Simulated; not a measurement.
# BH3Br (doublet): correlated methods under varied settings at distance Br1–H2 along a hydrogen transfer = 1.519 Å

Aim: run BH3Br (doublet) at one geometry under a spread of methods and options, and see what each costs and gives.

The runs use an electronic-structure code, Gaussian basis; the settings change from run to run.

8 further runs of the same task are left out: 2 for a mislabelled method, 6 that didn't finish.

**1. What is computed**

The geometry derives from fragments relaxed apart (PBE0/def2-TZVP) and kept rigid, so it is no stationary point. A hydrogen atom is moved between rigid fragments. No spin-orbit coupling is included. The filled d shell of Br may be among the frozen orbitals whatever the setting's name suggests; the logs give the count.

5 atoms, charge 0, spin multiplicity 2.

Atoms are counted from 1 here; the program's logs count them from 0.

Bond lengths: Br1–H2 1.519 Å, B3–H4 1.191 Å, B3–H5 1.191 Å. Angles: H4–B3–H5 129.4°.

As a file:

```xyz
5
BBrH3
Br   -0.4764    0.0000    0.0000
H     1.0426    0.0000    0.0000
B     2.8056    0.0000    0.0000
H     3.3147    0.0000    1.0770
H     3.3147    0.0000   -1.0770
```

**2. MP2 on UHF/6-31G**

in.yaml reads:

```yaml
crystal:
  periodic: [false, false, false]
  atoms:
    - {symbol: Br, position_ang: [-0.476378, 0.000000, 0.000000]}
    - {symbol: H, position_ang: [1.042622, 0.000000, 0.000000]}
    - {symbol: B, position_ang: [2.805622, 0.000000, 0.000000]}
    - {symbol: H, position_ang: [3.314695, 0.000000, 1.077008]}
    - {symbol: H, position_ang: [3.314695, 0.000000, -1.077008]}
basis:
  gaussian: {orbitals: 6-31G}
magnetization: {spin_polarized: true, initial_magnetization: 1}
correlation: {method: mp2, electrons: outside_noble_gas}
```

Launch:

```console
dft run in.yaml --threads 1 --pin off --events-out ev --progress --plain --max-ram 2393MiB
```

Standard output:

```text
Functional definition: HF
  name "HF"
  cite "Fock, Z. Phys. 61, 126 (1930) doi:10.1007/BF01340294"
  parent pbe
  exchange = exact_x
  correlation = 0
481 factors; integrals over basis functions are off by at most 6.8e-4 eV
mean field evaluation 1: about -70703.8574 eV, gradient 1.0e1 eV
mean field evaluation 2: about -70703.8563 eV, gradient 1.0e1 eV
mean field evaluation 4: about -70705.0420 eV, gradient 1.9e0 eV
mean field evaluation 8: about -70705.0938 eV, gradient 1.1e-1 eV
mean field -70705.09406773 eV, -2598.3642813551 hartree, gradient 1.8e-6 eV, S^2 0.771711; 0 other end points of the search recorded, 0 dependent functions left out
15 core orbitals not correlated: weight in the atoms' cores, before any rotation towards them, 1.000 or more for the frozen orbitals, at most 0.000 for the correlated occupied ones
reference -70705.09406773 eV, -2598.3642813551 hartree; 7, 6 occupied and 22, 23 virtual orbitals, 481 factors
second order -2.39788122 eV of doubles, -0.00000000 eV of singles
Total energy: -70707.49194895 eV, -2598.4524018644 hartree
```

Run time: 0.54 s. Hardware: 1 thread of Arm Neoverse V1, shared host.

From the report: ⟨S²⟩ of the determinant 0.772 (pure doublet: 0.75).

**3. CCSD on UHF/cc-pVDZ**

in.yaml, as its differences from that of step 2:

```diff
@@ -9,4 +9,6 @@
 basis:
-  gaussian: {orbitals: 6-31G}
+  gaussian: {orbitals: cc-pVDZ}
 magnetization: {spin_polarized: true, initial_magnetization: 1}
-correlation: {method: mp2, electrons: outside_noble_gas}
+hamiltonian: {pseudopotentials: {relativity: none}}
+correlation: {method: ccsd, electrons: valence}
+scf: {lower_state_search: full}
```

Launched as before.

Standard output, shortened:

```text
Functional definition: HF
  name "HF"
  cite "Fock, Z. Phys. 61, 126 (1930) doi:10.1007/BF01340294"
  parent pbe
[...]
577 factors; integrals over basis functions are off by at most 1.8e-3 eV
[...]
mean field -70714.72814926 eV, -2598.7183273209 hartree, gradient 1.4e-6 eV, S^2 0.771196; 3 other end points of the search recorded, 0 dependent functions left out
determinant -70714.72814926 eV, -2598.7183273209 hartree, with singles and doubles -70721.43473136 eV, -2598.9647896673 hartree
determinant -70713.01835845 eV, -2598.6554936675 hartree, with singles and doubles -70719.90256133 eV, -2598.9084834571 hartree
10 core orbitals not correlated: weight in the atoms' cores, before any rotation towards them, 1.000 or more for the frozen orbitals, at most 0.000 for the correlated occupied ones
reference -70714.72814926 eV, -2598.7183273209 hartree; 12, 11 occupied and 34, 35 virtual orbitals, 577 factors
second order -5.80414349 eV of doubles, -0.00000000 eV of singles
cycle   1  -6.70658735 eV  change   -5.2e-6 eV  update   4.8e-4
[...]
cycle   6  -6.70672239 eV  change   -1.5e-5 eV  update   4.7e-6
Total energy: -70721.43487165 eV, -2598.9647948228 hartree
```

Run time: 6 s. Hardware: 1 thread of Arm Neoverse V1, shared host.

From the report: ⟨S²⟩ of the determinant 0.771 (pure doublet: 0.75); correlation -6.7067 eV; T1 0.009; largest double amplitude 0.05.

**4. CCSD on ROHF/6-31G**

in.yaml reads:

```yaml
crystal:
  periodic: [false, false, false]
  atoms:
    - {symbol: Br, position_ang: [-0.476378, 0.000000, 0.000000]}
    - {symbol: H, position_ang: [1.042622, 0.000000, 0.000000]}
    - {symbol: B, position_ang: [2.805622, 0.000000, 0.000000]}
    - {symbol: H, position_ang: [3.314695, 0.000000, 1.077008]}
    - {symbol: H, position_ang: [3.314695, 0.000000, -1.077008]}
basis:
  gaussian: {orbitals: 6-31G}
magnetization: {spin_polarized: false, initial_magnetization: 1}
correlation: {method: ccsd, electrons: valence, diis_vectors: 1}
accuracy: high
scf: {lower_state_search: off}
output: {forces: true}
```

Launched as before.

Standard output, shortened:

```text
Functional definition: HF
  name "HF"
  cite "Fock, Z. Phys. 61, 126 (1930) doi:10.1007/BF01340294"
  parent pbe
[...]
784 factors; integrals over basis functions are off by at most 4.6e-9 eV
[...]
mean field -70704.98804733 eV, -2598.3603851772 hartree, gradient 8.3e-8 eV, S^2 0.750000; 0 other end points of the search recorded, 0 dependent functions left out
10 core orbitals not correlated: weight in the atoms' cores, before any rotation towards them, 1.000 or more for the frozen orbitals, at most 0.000 for the correlated occupied ones
reference -70704.98804733 eV, -2598.3603851772 hartree; 12, 11 occupied and 22, 23 virtual orbitals, 784 factors
second order -6.12351679 eV of doubles, -0.04300608 eV of singles
cycle   1  -6.34329035 eV  change   -1.7e-1 eV  update   5.8e-2
[...]
cycle  35  -6.59587268 eV  change  -9.7e-10 eV  update  9.9e-10
[...]
Total energy: -70711.58392002 eV, -2598.6027790276 hartree
Atom 0 at    -0.476378     0.000000     0.000000 Å, force    -1.026145    -0.000000     0.000000 eV/Å
Atom 1 at     1.042622     0.000000     0.000000 Å, force     1.198318     0.000000    -0.000000 eV/Å
Atom 2 at     2.805622     0.000000     0.000000 Å, force    -0.205861     0.000000    -0.000000 eV/Å
Atom 3 at     3.314695     0.000000     1.077008 Å, force     0.016844    -0.000000     0.191448 eV/Å
Atom 4 at     3.314695     0.000000    -1.077008 Å, force     0.016844    -0.000000    -0.191448 eV/Å
Dipole moment:     0.626294    -0.000000     0.000000 e Å
Checks for a lower state left out: starts, cluster_reference, orbital_swaps, neighbouring_geometries, increment
```

It took 11 s on 1 thread of Arm Neoverse V1, shared host.

From the report: correlation -6.5959 eV; T1 0.013; largest double amplitude 0.06.

**5. NEVPT4(SD)(13,7)/STO-3G**

in.yaml, as its differences from that of step 4:

```diff
@@ -9,7 +9,5 @@
 basis:
-  gaussian: {orbitals: 6-31G}
+  gaussian: {orbitals: STO-3G}
 magnetization: {spin_polarized: false, initial_magnetization: 1}
-correlation: {method: ccsd, electrons: valence, diis_vectors: 1}
+correlation: {method: fic_nevpt4_sd, electrons: all, active_space: {window: {electrons: 13, orbitals: 7}}}
 accuracy: high
-scf: {lower_state_search: off}
-output: {forces: true}
```

The command is unchanged.

Standard output:

```text
Functional definition: HF
  name "HF"
  cite "Fock, Z. Phys. 61, 126 (1930) doi:10.1007/BF01340294"
  parent pbe
  exchange = exact_x
  correlation = 0
336 factors; integrals over basis functions are off by at most 4.1e-8 eV
mean field evaluation 1: about -69948.5781 eV, gradient 1.4e1 eV
mean field evaluation 2: about -69948.6083 eV, gradient 1.4e1 eV
mean field evaluation 4: about -69950.4427 eV, gradient 1.2e0 eV
mean field evaluation 8: about -69950.4659 eV, gradient 4.9e-3 eV
mean field -69950.46593632 eV, -2570.6322090310 hartree, gradient 1.2e-8 eV, S^2 0.750000; 0 other end points of the search recorded, 0 dependent functions left out
reference -69950.46593632 eV, -2570.6322090310 hartree; 22, 21 occupied and 4, 5 virtual orbitals, 336 factors
state -69950.46593632 eV, -2570.6322090310 hartree
state -69950.46593632 eV, -2570.6322090310 hartree; corrected -69952.05048915 eV, -2570.6904402734 hartree
Total energy: -69952.05048915 eV, -2570.6904402734 hartree
```

Wall time 1.1 s (1 thread of Arm Neoverse V1, shared host).

From the report: 4 determinants; active occupations 2.00, 2.00, 2.00, 2.00, 2.00, 2.00, 1.00.

**6. BCCD(T) on UHF/6-31G**

in.yaml, as its differences from that of step 5:

```diff
@@ -9,5 +9,4 @@
 basis:
-  gaussian: {orbitals: STO-3G}
-magnetization: {spin_polarized: false, initial_magnetization: 1}
-correlation: {method: fic_nevpt4_sd, electrons: all, active_space: {window: {electrons: 13, orbitals: 7}}}
-accuracy: high
+  gaussian: {orbitals: 6-31G, point_charges: [{charge: -0.50, position_ang: [7.454, -0.042, -0.793]}]}
+magnetization: {spin_polarized: true, initial_magnetization: 1}
+correlation: {method: bccd_t, electrons: outside_noble_gas}
```

Same command.

Standard output, shortened:

```text
Functional definition: HF
  name "HF"
  cite "Fock, Z. Phys. 61, 126 (1930) doi:10.1007/BF01340294"
  parent pbe
[...]
481 factors; integrals over basis functions are off by at most 6.8e-4 eV
[...]
mean field -70705.21482934 eV, -2598.3687192623 hartree, gradient 3.0e-6 eV, S^2 0.769668; 1 other end points of the search recorded, 0 dependent functions left out
determinant -70705.21482934 eV, -2598.3687192623 hartree, with singles and doubles -70708.26318584 eV, -2598.4807442975 hartree
determinant -70703.41220890 eV, -2598.3024741829 hartree, with singles and doubles -70706.70676168 eV, -2598.4235467645 hartree
15 core orbitals not correlated: weight in the atoms' cores, before any rotation towards them, 1.000 or more for the frozen orbitals, at most 0.000 for the correlated occupied ones
reference -70705.21482934 eV, -2598.3687192623 hartree; 7, 6 occupied and 22, 23 virtual orbitals, 481 factors
second order -2.39631837 eV of doubles, -0.00000000 eV of singles
cycle   1  -3.05721083 eV  change   -2.1e-1 eV  update   1.2e-2
[...]
cycle   8  -3.06218607 eV  change   -1.6e-6 eV  update   9.1e-6
perturbative correction -0.04852883 eV, -0.0017834018 hartree
Total energy: -70708.32554424 eV, -2598.4830359265 hartree
```

Run time: 1.8 s. Hardware: 1 thread of Arm Neoverse V1, shared host.

From the report: ⟨S²⟩ of the determinant 0.770 (pure doublet: 0.75); correlation -3.1107 eV; largest double amplitude 0.06.

**7. MP2 on UHF/cc-pVDZ**

in.yaml, as its differences from that of step 6:

```diff
@@ -9,4 +9,6 @@
 basis:
-  gaussian: {orbitals: 6-31G, point_charges: [{charge: -0.50, position_ang: [7.454, -0.042, -0.793]}]}
+  gaussian: {orbitals: cc-pVDZ}
 magnetization: {spin_polarized: true, initial_magnetization: 1}
-correlation: {method: bccd_t, electrons: outside_noble_gas}
+correlation: {method: mp2, electrons: valence}
+accuracy: high
+output: {forces: true}
```

Launched as before.

Standard output, shortened:

```text
Functional definition: HF
  name "HF"
  cite "Fock, Z. Phys. 61, 126 (1930) doi:10.1007/BF01340294"
  parent pbe
[...]
1120 factors; integrals over basis functions are off by at most 4.6e-9 eV
[...]
mean field -70714.72817505 eV, -2598.7183282688 hartree, gradient 5.5e-8 eV, S^2 0.771196; 0 other end points of the search recorded, 0 dependent functions left out
10 core orbitals not correlated: weight in the atoms' cores, before any rotation towards them, 1.000 or more for the frozen orbitals, at most 0.000 for the correlated occupied ones
reference -70714.72817505 eV, -2598.7183282688 hartree; 12, 11 occupied and 34, 35 virtual orbitals, 1120 factors
second order -5.80415793 eV of doubles, -0.00000000 eV of singles
[...]
Total energy: -70720.53233298 eV, -2598.9316271384 hartree
Atom 0 at    -0.476378     0.000000     0.000000 Å, force     0.149169    -0.000000     0.000000 eV/Å
Atom 1 at     1.042622     0.000000     0.000000 Å, force     0.085842     0.000000     0.000000 eV/Å
Atom 2 at     2.805622     0.000000     0.000000 Å, force    -0.236250    -0.000000     0.000000 eV/Å
Atom 3 at     3.314695     0.000000     1.077008 Å, force     0.000620     0.000000     0.200613 eV/Å
Atom 4 at     3.314695     0.000000    -1.077008 Å, force     0.000620    -0.000000    -0.200613 eV/Å
Dipole moment:     0.600257    -0.000000    -0.000000 e Å
```

Run time: 4.2 s. Hardware: 1 thread of Arm Neoverse V1, shared host.

From the report: ⟨S²⟩ of the determinant 0.771 (pure doublet: 0.75).

**8. BCCD on UHF/cc-pVDZ**

in.yaml, as its differences from that of step 7:

```diff
@@ -11,4 +11,4 @@
 magnetization: {spin_polarized: true, initial_magnetization: 1}
-correlation: {method: mp2, electrons: valence}
+hamiltonian: {pseudopotentials: {relativity: none}}
+correlation: {method: bccd, electrons: outside_noble_gas}
 accuracy: high
-output: {forces: true}
```

Same command.

Standard output, shortened:

```text
Functional definition: HF
  name "HF"
  cite "Fock, Z. Phys. 61, 126 (1930) doi:10.1007/BF01340294"
  parent pbe
[...]
1120 factors; integrals over basis functions are off by at most 4.6e-9 eV
[...]
mean field -70714.72817505 eV, -2598.7183282688 hartree, gradient 5.5e-8 eV, S^2 0.771196; 1 other end points of the search recorded, 0 dependent functions left out
determinant -70714.72817505 eV, -2598.7183282688 hartree, with singles and doubles -70721.10896185 eV, -2598.9528178586 hartree
determinant -70713.01841029 eV, -2598.6554955727 hartree, with singles and doubles -70719.58063513 eV, -2598.8966528876 hartree
15 core orbitals not correlated: weight in the atoms' cores, before any rotation towards them, 1.000 or more for the frozen orbitals, at most 0.000 for the correlated occupied ones
reference -70714.72817505 eV, -2598.7183282688 hartree; 7, 6 occupied and 34, 35 virtual orbitals, 1120 factors
second order -5.43314188 eV of doubles, -0.00000000 eV of singles
cycle   1  -6.37761099 eV  change    3.2e-3 eV  update   3.5e-3
[...]
cycle  20  -6.37679401 eV  change  -1.6e-10 eV  update   1.1e-9
Total energy: -70721.10496906 eV, -2598.9526711264 hartree
```

Run time: 7.5 s. Hardware: 1 thread of Arm Neoverse V1, shared host.

From the report: ⟨S²⟩ of the determinant 0.771 (pure doublet: 0.75); correlation -6.3768 eV; largest double amplitude 0.05.

**9. The runs in one table**

| level | correlated | functions | energy (eV) | time |
| --- | --- | --- | --- | --- |
| MP2 on UHF/6-31G | outside noble gas | 44 | -70707.4919 | 0.54 s |
| CCSD on UHF/cc-pVDZ | valence | 56 | -70721.4349 | 6 s |
| CCSD on ROHF/6-31G | valence | 44 | -70711.5839 | 11 s |
| NEVPT4(SD)(13,7)/STO-3G | all | 26 | -69952.0505 | 1.1 s |
| BCCD(T) on UHF/6-31G (beside a point charge) | outside noble gas | 44 | -70708.3255 | 1.8 s |
| MP2 on UHF/cc-pVDZ | valence | 56 | -70720.5323 | 4.2 s |
| BCCD on UHF/cc-pVDZ | outside noble gas | 56 | -70721.1050 | 7.5 s |

**10. Outcome**

| quantity | value |
| --- | --- |
| runs | 7 |
| quickest | MP2 on UHF/6-31G, 0.54 s |
| slowest | CCSD on ROHF/6-31G, 11 s |

What this shows: Total energies in different bases, with other cores or another treatment of relativity can't be set against each other. CCSD on ROHF/6-31G took 19 times as long as MP2 on UHF/6-31G; the jobs differ in more than the method.
